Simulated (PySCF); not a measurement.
# 1,2-dibromopropane (C3H6Br2): geometry, electronic excitations

Wanted: the electronic excitations of 1,2-dibromopropane (C3H6Br2) (`C[C@@H](Br)CBr`), by calculation.

Programs: PySCF 2.14.0, with density-fitted response routines of our own. Each step states its level of theory. These are calculated values for one molecule in the gas phase, unless marked as measured. Atoms are numbered from 0 throughout.

### Step 1. The molecule as given

11 atoms, charge 0, multiplicity 1; geometry from: MMFF94s. The atoms were then displaced at random by about 0.03 Å, so the start is not that level's minimum.

Bonds of the start (Å): C0–C1 1.62, C1–Br2 1.97, C1–C3 1.41, C3–Br4 2.00, C0–H5 1.11, C0–H6 1.03, C0–H7 1.11, C1–H8 1.16, C3–H9 1.07, C3–H10 1.18.

### Step 2. Geometry optimisation at PBE0-D3(BJ)/def2-SVP

The job: settings as JSON, then the geometry in Å.

```
{"job": {"xc": "PBE0", "basis": "def2-SVP", "d3": "d3bj", "grid": 1, "shake": 0.03, "kind": "geom"}, "charge": 0, "multiplicity": 1}
C      1.261940    -0.590300    -0.080720
C      0.109670     0.477320     0.296190
Br     0.526370     2.208180    -0.553870
C     -1.170110     0.115190    -0.169200
Br    -1.983990    -1.383380     0.877320
H      1.206350    -0.664580    -1.183620
H      1.068320    -1.487150     0.392640
H      2.242410    -0.146980     0.187540
H      0.153620     0.694600     1.439120
H     -1.303210    -0.224770    -1.172910
H     -2.013310     0.916360    -0.001580
```

Command:

```bash
$ OMP_NUM_THREADS=1 python probes_run.py task.json out
```

The driver reads the jobs from task.json and runs them one after another.

**Question.** This job is followed by: TDDFT PBE0/aug-cc-pVDZ, vertical, gas phase, core orbitals frozen in the response; TDDFT PBE0/def2-TZVPD, vertical, gas phase, core orbitals frozen in the response. What will the session give for the following? point group; rotational constants (main isotopes); lowest singlet (PBE0/aug-cc-pVDZ); brightest single state of those computed; lowest triplet; range of the lowest singlet.

**Answer**, as computed:

| quantity | value |
| --- | --- |
| point group | C1 |
| rotational constants (main isotopes) | 6.27, 0.59, 0.55 GHz |
| lowest singlet (PBE0/aug-cc-pVDZ) | 5.90 eV (210 nm), f = 0.015 |
| brightest single state of those computed | state 8, 7.10 eV, f = 0.088 |
| lowest triplet | 5.28 eV |
| range of the lowest singlet | 5.90 to 5.90 eV |

**Reading.** The start was shaken at random, so part of the energy gained undoes that. The optimisation took 8 steps and gained 0.677 eV; among the close pairs (by a distance rule), C0–C1 changed most, from 1.615 to 1.510 Å. No frequency check was run at this level, so the end point may be a saddle. The first singlet state (HOMO→LUMO 0.87) lies at 5.90 eV and is weak; of the 10 states computed, the strongest absorption comes from state 8 at 7.10 eV. The lowest triplet lies 0.62 eV below the lowest singlet (triplets in Tamm-Dancoff, singlets in full TDDFT). The dipole moment, 0.60 D, compares with 1.24 D measured (one conformer here).

**Sources of the measured values.**

From Muller, Mokrushina, Arlt, J. Chem. Eng. Data 57 (2012) 1231, supporting information: dipole moment (phase not stated) 1.24 D.

Wall times with 11 atoms in the input: TDDFT PBE0/aug-cc-pVDZ, 59 s; TDDFT PBE0/def2-TZVPD, 69 s; PBE0-D3(BJ)/def2-SVP geometry optimisation, 2.1 min. They ran on one thread of Intel Xeon Platinum 8488C. Each time covers all that its run computed. The hosts were shared with other jobs, which can slow a run.
